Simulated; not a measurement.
# GePt2: the cost of one run

Computed with an electronic-structure code (DFT PBE, scalar-relativistic, plane waves, PAW, unless a step's input says otherwise).

3 further runs of the same task are left out: 2 that didn't finish, 1 set aside as unsound or not needed.

**1. The starting structure**

It takes space group P-62m (No. 189, hexagonal). The conventional cell has a = 6.815 Å, b = 6.815 Å, c = 3.548 Å, α = 90.00°, β = 90.00°, γ = 120.00°. Ge (site symmetry -6) has 9 Pt at 2.46 to 2.78 Å as nearest neighbours. Ge (site symmetry -62m) has 9 Pt at 2.57 to 2.63 Å as nearest neighbours. Pt (site symmetry m2m) has 5 Ge at 2.57 to 2.78 Å and 6 Pt at 2.91 to 2.92 Å as nearest neighbours. Pt (site symmetry m2m) has 4 Ge at 2.46 to 2.63 Å as nearest neighbours.

Coordinates:

```
Ge Pt
1.0
     6.81487    0.00000    0.00000
    -3.40744    5.90185    0.00000
     0.00000    0.00000    3.54846
Ge Pt
3 6
Direct
  0.66667 0.33333 0.00000
  0.33333 0.66667 0.00000
  0.00000 0.00000 0.50000
  0.62263 0.00000 0.50000
  0.37737 0.37737 0.50000
  0.00000 0.62263 0.50000
  0.00000 0.28444 0.00000
  0.71556 0.71556 0.00000
  0.28444 0.00000 0.00000
```

At a tolerance of 0.05 Å it has space group P-62m (No. 189); it has 15.86 Å³/atom, an uncorrected energy of -0.34 eV/atom over the elements.

**2. Electronic structure at the relaxed geometry**

input.yaml reads:

```yaml
crystal:
  lattice:
    - [6.8148714719, 0.0, 0.0]
    - [-3.407435736, 5.9018518182, 0.0]
    - [0.0, 0.0, 3.5484608578]
  atoms:
    - { symbol: Ge, position: [0.6666666667, 0.3333333333, 0.0] }
    - { symbol: Ge, position: [0.3333333333, 0.6666666667, 0.0] }
    - { symbol: Ge, position: [0.0, 0.0, 0.5] }
    - { symbol: Pt, position: [0.6226308153, 0.0, 0.5] }
    - { symbol: Pt, position: [0.3773691847, 0.3773691847, 0.5] }
    - { symbol: Pt, position: [0.0, 0.6226308153, 0.5] }
    - { symbol: Pt, position: [0.0, 0.28443776, 0.0] }
    - { symbol: Pt, position: [0.71556224, 0.71556224, 0.0] }
    - { symbol: Pt, position: [0.28443776, 0.0, 0.0] }
basis:
  ecutwfc: 420
kpoints:
  mp_grid: { grid: [6, 6, 12] }
  band_path:
    path:
      - [[0.0, 0.0, 0.0], [0.5, 0.0, 0.0], [0.33333333, 0.33333333, 0.0], [0.0, 0.0, 0.0], [0.0, 0.0, 0.5], [0.5, 0.0, 0.5], [0.33333333, 0.33333333, 0.5], [0.0, 0.0, 0.5]]
      - [[0.5, 0.0, 0.5], [0.5, 0.0, 0.0]]
      - [[0.33333333, 0.33333333, 0.5], [0.33333333, 0.33333333, 0.0]]
    npoints: 14
hamiltonian:
  xc: pbe
scf:
  occupations: { method: gaussian, width: 0.1 }
  n_extra_bands: 22
output:
  forces: true
  stress: true
  eigenvalues: true
  populations: true
  dos: { projected: true, de: 0.02, nscf_kmesh: { grid: [8, 8, 15] } }
  bader: true
  write_density: true
  write_potential: true
  elf: true
  volumetric_format: npy
```

Started as:

```
dft run input.yaml --threads 1 --pin off --max-ram 2560MiB --backend cpu --events-out ev --progress --plain --runs-dir out
```

Q: Estimate wall time and peak memory on 1 thread of Intel Xeon at 2.70GHz, shared host.

About 7.1 min, with a peak of 1.2 GiB.
